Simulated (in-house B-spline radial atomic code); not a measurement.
**Ac¹⁵⁺: binding energies from hole states**

Aim: binding energies of the shells of Ac¹⁵⁺, from runs with electrons taken out, set against the orbital energies of the parent.

Program: in-house B-spline radial atomic code version 1. Level of theory: Dirac-Hartree-Fock, average of configuration, Fermi nucleus, basis-set limit. These are calculated values, not measurements, unless marked.

**1. Starting point**

| Property | Result |
| --- | --- |
| element | actinium (Z = 89) |
| charge | +15 |
| electrons | 74 |
| configuration | [Xe] 4f14 5d6 |
| Hamiltonian | Dirac-Coulomb |
| nucleus | Fermi, rms radius 5.670 fm |

Outer shells as boxes (Hund's rule):

[Xe] 4f14 5d6
```
[Xe] core
4f [↑↓][↑↓][↑↓][↑↓][↑↓][↑↓][↑↓]
5d [↑↓][↑ ][↑ ][↑ ][↑ ]
```

The boxes draw the filling by Hund's rule, which heavy ions in jj coupling don't follow; these runs average over all states of the configuration.

The run's settings:

```ini
Z = 89
electrons = 74.0
configuration = [Xe] 4f14 5d6
hamiltonian = dirac
method = hf
spin_polarised = False
nucleus = fermi
rms_radius = 5.669742287528599
mass_number = 227
atomic_mass = 227.027750594
speed_of_light = 137.035999084
```

From the earlier run of the reference: total energy -25693.123425 hartree. Levels, eight at most:

```
orbital  occupation  energy (eV)  <r> (bohr)
  4d5/2           6      -930.68      0.3796
  4f5/2           6      -602.25      0.3721
  4f7/2           8      -593.11      0.3774
  5s1/2           2      -542.81      0.7043
  5p1/2           2      -479.40      0.7303
  5p3/2           4      -432.09      0.7945
  5d3/2         2.4      -338.61      0.8673
  5d5/2         3.6      -331.07      0.8882
```

**2. The 1s hole**

The settings differ from step 1 so:

```diff
@@ -1,4 +1,4 @@
 Z = 89
-electrons = 74.0
-configuration = [Xe] 4f14 5d6
+electrons = 73.0
+configuration = 1s1 2s2 2p6 3s2 3p6 3d10 4s2 4p6 4d10 4f14 5s2 5p6 5d6
 hamiltonian = dirac
```

Main fields of the result record, rounded:

```text
{
  "status": "converged",
  "scf [iteration, energy, orbital gradient]": [
    [1, -21675.8576418, 2.13],
    [2, -21719.892632, 1.38],
    [3, -21734.3266717, 0.338],
    [4, -21735.2585678, 0.0805],
    [5, -21735.3074018, 0.0411],
    [6, -21735.3223031, 0.00177],
    [7, -21735.3223211, 0.000336],
    [8, -21735.3223217, 2.01e-05],
    [9, -21735.3223217, 6.46e-07]
  ],
  "energy [hartree]": {"total": -21735.3223217, "kinetic": 25700.1249581, "nuclear": -55532.372416, "coulomb": 8455.91417403, "exact_exchange": -358.989037801},
  "breit [hartree]": {"gaunt": 19.8042, "retardation": -2.642178, "frequency_dependence": -0.4697069},
  "qed [hartree]": {"self_energy": 18.41355, "uehling": -4.219952, "wichmann_kroll": 0.2158994},
  "recoil [hartree]": 0.03246789,
  "total_with_corrections [hartree]": -21704.1880489,
  "orbitals [hartree, bohr; first row names the columns]": [
    ["name", "occ", "eps", "<r>"],
    ["1s1/2", 1.0, -4021.3741, 0.014305],
    ["2s1/2", 2.0, -761.66813, 0.058887],
    ["2p1/2", 2.0, -738.28493, 0.047717],
    ["2p3/2", 4.0, -613.81404, 0.05752],
    ["3s1/2", 2.0, -202.12393, 0.15276],
    ["3p1/2", 2.0, -190.32346, 0.14336],
    ["3p3/2", 4.0, -161.49753, 0.16094],
    ["3d3/2", 4.0, -141.20007, 0.13904],
    ["3d5/2", 6.0, -135.23646, 0.14434],
    ["4s1/2", 2.0, -60.30177, 0.33256],
    ["4p1/2", 2.0, -54.771348, 0.33052],
    ["4p3/2", 4.0, -47.225223, 0.36427],
    ["4d3/2", 4.0, -37.893174, 0.36216],
    ["4d5/2", 6.0, -36.46087, 0.37271],
    ["4f5/2", 6.0, -24.108439, 0.36348],
    ["4f7/2", 8.0, -23.745985, 0.3687],
    ["5s1/2", 2.0, -21.413088, 0.69033],
    ["5p1/2", 2.0, -19.082061, 0.71253],
    ["5p3/2", 4.0, -17.217163, 0.77523],
    ["5d3/2", 2.4, -13.665677, 0.84088],
    ["5d5/2", 3.6, -13.360213, 0.86128]
  ],
  "sum_r [bohr^k]": {"-1": 624.0263, "1": 25.73982, "2": 15.1332},
  "energy_minus_base [hartree]": 3957.8011,
  "energy_minus_base_with_corrections [hartree]": 3933.71679
}
```

It took 0.85 s on 1 thread, shared host.

energy_minus_base is the energy less that of the reference run.

**3. The 2s hole**

The settings differ from step 2 so:

```diff
@@ -2,3 +2,3 @@
 electrons = 73.0
-configuration = 1s1 2s2 2p6 3s2 3p6 3d10 4s2 4p6 4d10 4f14 5s2 5p6 5d6
+configuration = 1s2 2s1 2p6 3s2 3p6 3d10 4s2 4p6 4d10 4f14 5s2 5p6 5d6
 hamiltonian = dirac
```

From the record:

```text
{
  "status": "converged",
  "scf [iteration, energy, orbital gradient]": [
    [1, -24891.2455669, 2.13],
    [2, -24934.8684383, 1.36],
    [3, -24948.7460373, 0.337],
    [4, -24949.6502379, 0.0818],
    [5, -24949.6992815, 0.0406],
    [6, -24949.7136684, 0.00286],
    [7, -24949.713694, 0.000338],
    [8, -24949.7136946, 1.91e-05],
    [9, -24949.7136946, 7.29e-07]
  ],
  "energy [hartree]": {"total": -24949.7136946, "kinetic": 29806.5118113, "nuclear": -62957.2859156, "coulomb": 8603.58993951, "exact_exchange": -402.529529835},
  "breit [hartree]": {"gaunt": 35.11463, "retardation": -3.739333, "frequency_dependence": -0.8828955},
  "qed [hartree]": {"self_energy": 27.63845, "uehling": -6.555644, "wichmann_kroll": 0.3364895},
  "recoil [hartree]": 0.03440429,
  "total_with_corrections [hartree]": -24897.7675944,
  "orbitals [hartree, bohr; first row names the columns]": [
    ["name", "occ", "eps", "<r>"],
    ["1s1/2", 2.0, -3977.4493, 0.014332],
    ["2s1/2", 1.0, -756.7712, 0.059393],
    ["2p1/2", 2.0, -728.47685, 0.04818],
    ["2p3/2", 4.0, -607.68236, 0.057912],
    ["3s1/2", 2.0, -200.86909, 0.15331],
    ["3p1/2", 2.0, -188.79514, 0.14421],
    ["3p3/2", 4.0, -160.59749, 0.1616],
    ["3d3/2", 4.0, -140.99254, 0.13938],
    ["3d5/2", 6.0, -135.10872, 0.14461],
    ["4s1/2", 2.0, -60.006946, 0.3337],
    ["4p1/2", 2.0, -54.41321, 0.33208],
    ["4p3/2", 4.0, -47.021469, 0.36546],
    ["4d3/2", 4.0, -37.858445, 0.36265],
    ["4d5/2", 6.0, -36.445888, 0.37307],
    ["4f5/2", 6.0, -24.184181, 0.36292],
    ["4f7/2", 8.0, -23.820103, 0.36813],
    ["5s1/2", 2.0, -21.342831, 0.69235],
    ["5p1/2", 2.0, -19.000251, 0.7153],
    ["5p3/2", 4.0, -17.17152, 0.77721],
    ["5d3/2", 2.4, -13.662026, 0.84146],
    ["5d5/2", 3.6, -13.360294, 0.8616]
  ],
  "sum_r [bohr^k]": {"-1": 707.4886, "1": 25.73307, "2": 15.16986},
  "energy_minus_base [hartree]": 743.409731,
  "energy_minus_base_with_corrections [hartree]": 740.137245
}
```

Wall time 0.85 s (1 thread, shared host).

**4. The 2p1/2 hole**

In configurations, a minus sign after the shell means j = l − 1/2 and a plus sign j = l + 1/2; the count of electrons follows.

The settings differ from step 3 so:

```diff
@@ -2,3 +2,3 @@
 electrons = 73.0
-configuration = 1s2 2s1 2p6 3s2 3p6 3d10 4s2 4p6 4d10 4f14 5s2 5p6 5d6
+configuration = 1s2 2s2 2p-1 2p+4 3s2 3p6 3d10 4s2 4p6 4d10 4f14 5s2 5p6 5d6
 hamiltonian = dirac
```

From the record:

```text
{
  "status": "converged",
  "scf [iteration, energy, orbital gradient]": [
    [1, -24919.4243057, 2.13],
    [2, -24963.0307611, 1.36],
    [3, -24977.0423268, 0.337],
    [4, -24977.9531719, 0.0814],
    [5, -24978.0021531, 0.0407],
    [6, -24978.0166664, 0.00256],
    [7, -24978.0166883, 0.000337],
    [8, -24978.0166889, 1.9e-05],
    [9, -24978.0166889, 7.5e-07]
  ],
  "energy [hartree]": {"total": -24978.0166889, "kinetic": 29852.0955581, "nuclear": -63007.0542704, "coulomb": 8580.39538374, "exact_exchange": -403.453360359},
  "breit [hartree]": {"gaunt": 33.67647, "retardation": -3.57397, "frequency_dependence": -0.8616921},
  "qed [hartree]": {"self_energy": 29.26748, "uehling": -6.933024, "wichmann_kroll": 0.3542277},
  "recoil [hartree]": 0.03736666,
  "total_with_corrections [hartree]": -24926.0498369,
  "orbitals [hartree, bohr; first row names the columns]": [
    ["name", "occ", "eps", "<r>"],
    ["1s1/2", 2.0, -3982.1039, 0.014321],
    ["2s1/2", 2.0, -756.57835, 0.059187],
    ["2p1/2", 1.0, -731.94856, 0.048336],
    ["2p3/2", 4.0, -609.94075, 0.057814],
    ["3s1/2", 2.0, -201.28681, 0.15322],
    ["3p1/2", 2.0, -188.71863, 0.14406],
    ["3p3/2", 4.0, -160.8562, 0.16142],
    ["3d3/2", 4.0, -140.9269, 0.13939],
    ["3d5/2", 6.0, -135.2547, 0.14445],
    ["4s1/2", 2.0, -60.100345, 0.33337],
    ["4p1/2", 2.0, -54.399341, 0.33206],
    ["4p3/2", 4.0, -47.07975, 0.36513],
    ["4d3/2", 4.0, -37.841386, 0.3627],
    ["4d5/2", 6.0, -36.475835, 0.3728],
    ["4f5/2", 6.0, -24.166365, 0.36305],
    ["4f7/2", 8.0, -23.804026, 0.36824],
    ["5s1/2", 2.0, -21.364997, 0.69174],
    ["5p1/2", 2.0, -18.99614, 0.71536],
    ["5p3/2", 4.0, -17.184839, 0.77665],
    ["5d3/2", 2.4, -13.65764, 0.84165],
    ["5d5/2", 3.6, -13.366022, 0.86117]
  ],
  "sum_r [bohr^k]": {"-1": 708.0546, "1": 25.73529, "2": 15.16149},
  "energy_minus_base [hartree]": 715.106736,
  "energy_minus_base_with_corrections [hartree]": 711.855003
}
```

Run time: 0.85 s. Hardware: 1 thread, shared host.

**5. The 2p3/2 hole**

The settings differ from step 4 so:

```diff
@@ -2,3 +2,3 @@
 electrons = 73.0
-configuration = 1s2 2s2 2p-1 2p+4 3s2 3p6 3d10 4s2 4p6 4d10 4f14 5s2 5p6 5d6
+configuration = 1s2 2s2 2p-2 2p+3 3s2 3p6 3d10 4s2 4p6 4d10 4f14 5s2 5p6 5d6
 hamiltonian = dirac
```

From the record:

```text
{
  "status": "converged",
  "scf [iteration, energy, orbital gradient]": [
    [1, -25038.9585495, 2.13],
    [2, -25082.5517641, 1.36],
    [3, -25096.4421041, 0.337],
    [4, -25097.3467219, 0.0818],
    [5, -25097.3957221, 0.0406],
    [6, -25097.4101185, 0.00271],
    [7, -25097.4101431, 0.000337],
    [8, -25097.4101437, 1.88e-05],
    [9, -25097.4101437, 7.49e-07]
  ],
  "energy [hartree]": {"total": -25097.4101437, "kinetic": 30297.4884115, "nuclear": -63591.6843901, "coulomb": 8603.13369267, "exact_exchange": -406.347857785},
  "breit [hartree]": {"gaunt": 34.92419, "retardation": -3.572061, "frequency_dependence": -0.6802095},
  "qed [hartree]": {"self_energy": 29.23551, "uehling": -6.989528, "wichmann_kroll": 0.3576279},
  "recoil [hartree]": 0.03661742,
  "total_with_corrections [hartree]": -25044.0980012,
  "orbitals [hartree, bohr; first row names the columns]": [
    ["name", "occ", "eps", "<r>"],
    ["1s1/2", 2.0, -3977.2837, 0.014327],
    ["2s1/2", 2.0, -755.36928, 0.059238],
    ["2p1/2", 2.0, -729.51906, 0.048179],
    ["2p3/2", 3.0, -608.93918, 0.058132],
    ["3s1/2", 2.0, -201.10305, 0.15332],
    ["3p1/2", 2.0, -188.86356, 0.14418],
    ["3p3/2", 4.0, -160.5248, 0.16146],
    ["3d3/2", 4.0, -141.06536, 0.13932],
    ["3d5/2", 6.0, -135.02505, 0.14467],
    ["4s1/2", 2.0, -60.058694, 0.33355],
    ["4p1/2", 2.0, -54.429298, 0.33201],
    ["4p3/2", 4.0, -47.006801, 0.36551],
    ["4d3/2", 4.0, -37.876101, 0.36252],
    ["4d5/2", 6.0, -36.430496, 0.37318],
    ["4f5/2", 6.0, -24.18399, 0.36292],
    ["4f7/2", 8.0, -23.81865, 0.36815],
    ["5s1/2", 2.0, -21.355529, 0.69203],
    ["5p1/2", 2.0, -19.004144, 0.71518],
    ["5p3/2", 4.0, -17.168017, 0.77734],
    ["5d3/2", 2.4, -13.665828, 0.84123],
    ["5d5/2", 3.6, -13.357088, 0.8618]
  ],
  "sum_r [bohr^k]": {"-1": 714.6241, "1": 25.73421, "2": 15.17003},
  "energy_minus_base [hartree]": 595.713282,
  "energy_minus_base_with_corrections [hartree]": 593.806839
}
```

Run time: 0.85 s. Hardware: 1 thread, shared host.

**6. The 3s hole**

The settings differ from step 5 so:

```diff
@@ -2,3 +2,3 @@
 electrons = 73.0
-configuration = 1s2 2s2 2p-2 2p+3 3s2 3p6 3d10 4s2 4p6 4d10 4f14 5s2 5p6 5d6
+configuration = 1s2 2s2 2p6 3s1 3p6 3d10 4s2 4p6 4d10 4f14 5s2 5p6 5d6
 hamiltonian = dirac
```

From the record:

```text
{
  "status": "converged",
  "scf [iteration, energy, orbital gradient]": [
    [1, -25441.0948289, 2.13],
    [2, -25484.2592726, 1.45],
    [3, -25497.0113952, 0.33],
    [4, -25497.8571243, 0.0824],
    [5, -25497.90559, 0.0445],
    [6, -25497.9189415, 0.00501],
    [7, -25497.9189951, 0.00039],
    [8, -25497.9189957, 1.68e-05],
    [9, -25497.9189957, 8.43e-07]
  ],
  "energy [hartree]": {"total": -25497.9189957, "kinetic": 30616.6336714, "nuclear": -64404.0528178, "coulomb": 8705.84911592, "exact_exchange": -416.348965225},
  "breit [hartree]": {"gaunt": 36.78479, "retardation": -3.890597, "frequency_dependence": -0.8599048},
  "qed [hartree]": {"self_energy": 28.9811, "uehling": -6.878916, "wichmann_kroll": 0.352362},
  "recoil [hartree]": 0.03544031,
  "total_with_corrections [hartree]": -25443.3947223,
  "orbitals [hartree, bohr; first row names the columns]": [
    ["name", "occ", "eps", "<r>"],
    ["1s1/2", 2.0, -3967.1223, 0.014332],
    ["2s1/2", 2.0, -750.01165, 0.059437],
    ["2p1/2", 2.0, -722.32785, 0.048362],
    ["2p3/2", 4.0, -602.55585, 0.058129],
    ["3s1/2", 1.0, -200.03711, 0.15444],
    ["3p1/2", 2.0, -186.84081, 0.14502],
    ["3p3/2", 4.0, -159.00219, 0.16254],
    ["3d3/2", 4.0, -139.41968, 0.14047],
    ["3d5/2", 6.0, -133.70108, 0.14567],
    ["4s1/2", 2.0, -59.763029, 0.33446],
    ["4p1/2", 2.0, -54.15633, 0.33338],
    ["4p3/2", 4.0, -46.812677, 0.3668],
    ["4d3/2", 4.0, -37.667517, 0.36433],
    ["4d5/2", 6.0, -36.28078, 0.37466],
    ["4f5/2", 6.0, -24.243564, 0.36328],
    ["4f7/2", 8.0, -23.884184, 0.36839],
    ["5s1/2", 2.0, -21.293787, 0.69388],
    ["5p1/2", 2.0, -18.947755, 0.71731],
    ["5p3/2", 4.0, -17.127256, 0.77927],
    ["5d3/2", 2.4, -13.62625, 0.84401],
    ["5d5/2", 3.6, -13.329181, 0.86397]
  ],
  "sum_r [bohr^k]": {"-1": 723.7499, "1": 25.71767, "2": 15.23051},
  "energy_minus_base [hartree]": 195.20443,
  "energy_minus_base_with_corrections [hartree]": 194.510118
}
```

Wall time 0.85 s (1 thread, shared host).

**7. The 3p1/2 hole**

The settings differ from step 6 so:

```diff
@@ -2,3 +2,3 @@
 electrons = 73.0
-configuration = 1s2 2s2 2p6 3s1 3p6 3d10 4s2 4p6 4d10 4f14 5s2 5p6 5d6
+configuration = 1s2 2s2 2p6 3s2 3p-1 3p+4 3d10 4s2 4p6 4d10 4f14 5s2 5p6 5d6
 hamiltonian = dirac
```

From the record:

```text
{
  "status": "converged",
  "scf [iteration, energy, orbital gradient]": [
    [1, -25453.6894293, 2.13],
    [2, -25496.8992778, 1.43],
    [3, -25509.76021, 0.331],
    [4, -25510.6122118, 0.0823],
    [5, -25510.6607045, 0.0436],
    [6, -25510.6741811, 0.00478],
    [7, -25510.674229, 0.000383],
    [8, -25510.6742296, 1.59e-05],
    [9, -25510.6742296, 7.71e-07]
  ],
  "energy [hartree]": {"total": -25510.6742296, "kinetic": 30635.394398, "nuclear": -64427.4968896, "coulomb": 8698.31341982, "exact_exchange": -416.885157807},
  "breit [hartree]": {"gaunt": 36.49961, "retardation": -3.860103, "frequency_dependence": -0.8641233},
  "qed [hartree]": {"self_energy": 29.35342, "uehling": -6.965543, "wichmann_kroll": 0.3563796},
  "recoil [hartree]": 0.03611743,
  "total_with_corrections [hartree]": -25456.1184781,
  "orbitals [hartree, bohr; first row names the columns]": [
    ["name", "occ", "eps", "<r>"],
    ["1s1/2", 2.0, -3968.0025, 0.01433],
    ["2s1/2", 2.0, -750.63487, 0.05938],
    ["2p1/2", 2.0, -722.44854, 0.048401],
    ["2p3/2", 4.0, -603.01008, 0.058115],
    ["3s1/2", 2.0, -199.54093, 0.15399],
    ["3p1/2", 1.0, -187.60843, 0.1455],
    ["3p3/2", 4.0, -159.45479, 0.1624],
    ["3d3/2", 4.0, -139.24124, 0.14039],
    ["3d5/2", 6.0, -133.93528, 0.14559],
    ["4s1/2", 2.0, -59.85352, 0.3345],
    ["4p1/2", 2.0, -54.081229, 0.33319],
    ["4p3/2", 4.0, -46.84831, 0.36663],
    ["4d3/2", 4.0, -37.670475, 0.36426],
    ["4d5/2", 6.0, -36.300216, 0.37448],
    ["4f5/2", 6.0, -24.215444, 0.36354],
    ["4f7/2", 8.0, -23.897181, 0.36811],
    ["5s1/2", 2.0, -21.312308, 0.69346],
    ["5p1/2", 2.0, -18.932818, 0.71765],
    ["5p3/2", 4.0, -17.134549, 0.77897],
    ["5d3/2", 2.4, -13.626996, 0.84393],
    ["5d5/2", 3.6, -13.332888, 0.8637]
  ],
  "sum_r [bohr^k]": {"-1": 724.0149, "1": 25.71966, "2": 15.22574},
  "energy_minus_base [hartree]": 182.449196,
  "energy_minus_base_with_corrections [hartree]": 181.786362
}
```

It took 0.85 s on 1 thread, shared host.

**8. The 3p3/2 hole**

The settings differ from step 7 so:

```diff
@@ -2,3 +2,3 @@
 electrons = 73.0
-configuration = 1s2 2s2 2p6 3s2 3p-1 3p+4 3d10 4s2 4p6 4d10 4f14 5s2 5p6 5d6
+configuration = 1s2 2s2 2p6 3s2 3p-2 3p+3 3d10 4s2 4p6 4d10 4f14 5s2 5p6 5d6
 hamiltonian = dirac
```

From the record:

```text
{
  "status": "converged",
  "scf [iteration, energy, orbital gradient]": [
    [1, -25481.5787635, 2.12],
    [2, -25524.6285358, 1.44],
    [3, -25537.2852341, 0.33],
    [4, -25538.1265913, 0.0815],
    [5, -25538.174873, 0.0426],
    [6, -25538.1881712, 0.00481],
    [7, -25538.1882223, 0.00038],
    [8, -25538.188223, 1.62e-05],
    [9, -25538.188223, 7.11e-07]
  ],
  "energy [hartree]": {"total": -25538.188223, "kinetic": 30738.9881476, "nuclear": -64569.5043014, "coulomb": 8710.38234152, "exact_exchange": -418.054410605},
  "breit [hartree]": {"gaunt": 36.76062, "retardation": -3.859619, "frequency_dependence": -0.8154046},
  "qed [hartree]": {"self_energy": 29.3518, "uehling": -6.980593, "wichmann_kroll": 0.3572737},
  "recoil [hartree]": 0.03591014,
  "total_with_corrections [hartree]": -25483.3382366,
  "orbitals [hartree, bohr; first row names the columns]": [
    ["name", "occ", "eps", "<r>"],
    ["1s1/2", 2.0, -3966.8164, 0.014331],
    ["2s1/2", 2.0, -750.05962, 0.059397],
    ["2p1/2", 2.0, -722.21372, 0.04836],
    ["2p3/2", 4.0, -602.2873, 0.058178],
    ["3s1/2", 2.0, -199.32396, 0.15404],
    ["3p1/2", 2.0, -187.07431, 0.14505],
    ["3p3/2", 3.0, -159.3366, 0.16312],
    ["3d3/2", 4.0, -139.36764, 0.14053],
    ["3d5/2", 6.0, -133.47835, 0.14571],
    ["4s1/2", 2.0, -59.826015, 0.33467],
    ["4p1/2", 2.0, -54.159956, 0.33342],
    ["4p3/2", 4.0, -46.780649, 0.36648],
    ["4d3/2", 4.0, -37.661084, 0.36441],
    ["4d5/2", 6.0, -36.265577, 0.37484],
    ["4f5/2", 6.0, -24.246933, 0.36333],
    ["4f7/2", 8.0, -23.862989, 0.36877],
    ["5s1/2", 2.0, -21.307099, 0.69364],
    ["5p1/2", 2.0, -18.948642, 0.71731],
    ["5p3/2", 4.0, -17.120432, 0.77949],
    ["5d3/2", 2.4, -13.624929, 0.84411],
    ["5d5/2", 3.6, -13.326022, 0.86419]
  ],
  "sum_r [bohr^k]": {"-1": 725.6107, "1": 25.71653, "2": 15.23463},
  "energy_minus_base [hartree]": 154.935202,
  "energy_minus_base_with_corrections [hartree]": 154.566603
}
```

Wall time 0.85 s (1 thread, shared host).

**9. Binding energies**

| hole | ΔSCF (eV) | with Breit, QED, recoil (eV) | −ε of the parent (eV) | −ε less ΔSCF (eV) |
| --- | --- | --- | --- | --- |
| 1s | 107697.3 | 107041.9 | 107791.0 | 93.74 |
| 2s | 20229.2 | 20140.2 | 20282.5 | 53.24 |
| 2p1/2 | 19459.0 | 19370.6 | 19517.8 | 58.77 |
| 2p3/2 | 16210.2 | 16158.3 | 16263.5 | 53.36 |
| 3s | 5311.78 | 5292.89 | 5338.88 | 27.09 |
| 3p1/2 | 4964.70 | 4946.66 | 4993.26 | 28.56 |
| 3p3/2 | 4216.00 | 4205.97 | 4241.63 | 25.63 |

What this shows: Relaxation of the remaining electrons brings each binding energy under −ε, by 93.7 eV for 1s and 25.63 eV for 3p3/2. The difference of the 1s and 2p3/2 holes gives a Kα1 line at 90883.6 eV for this charge state (with Breit, QED and recoil). The spin-orbit splitting of the 2p hole is 3212.25 eV with those corrections. Values are for the free ion, measured from the vacuum level.
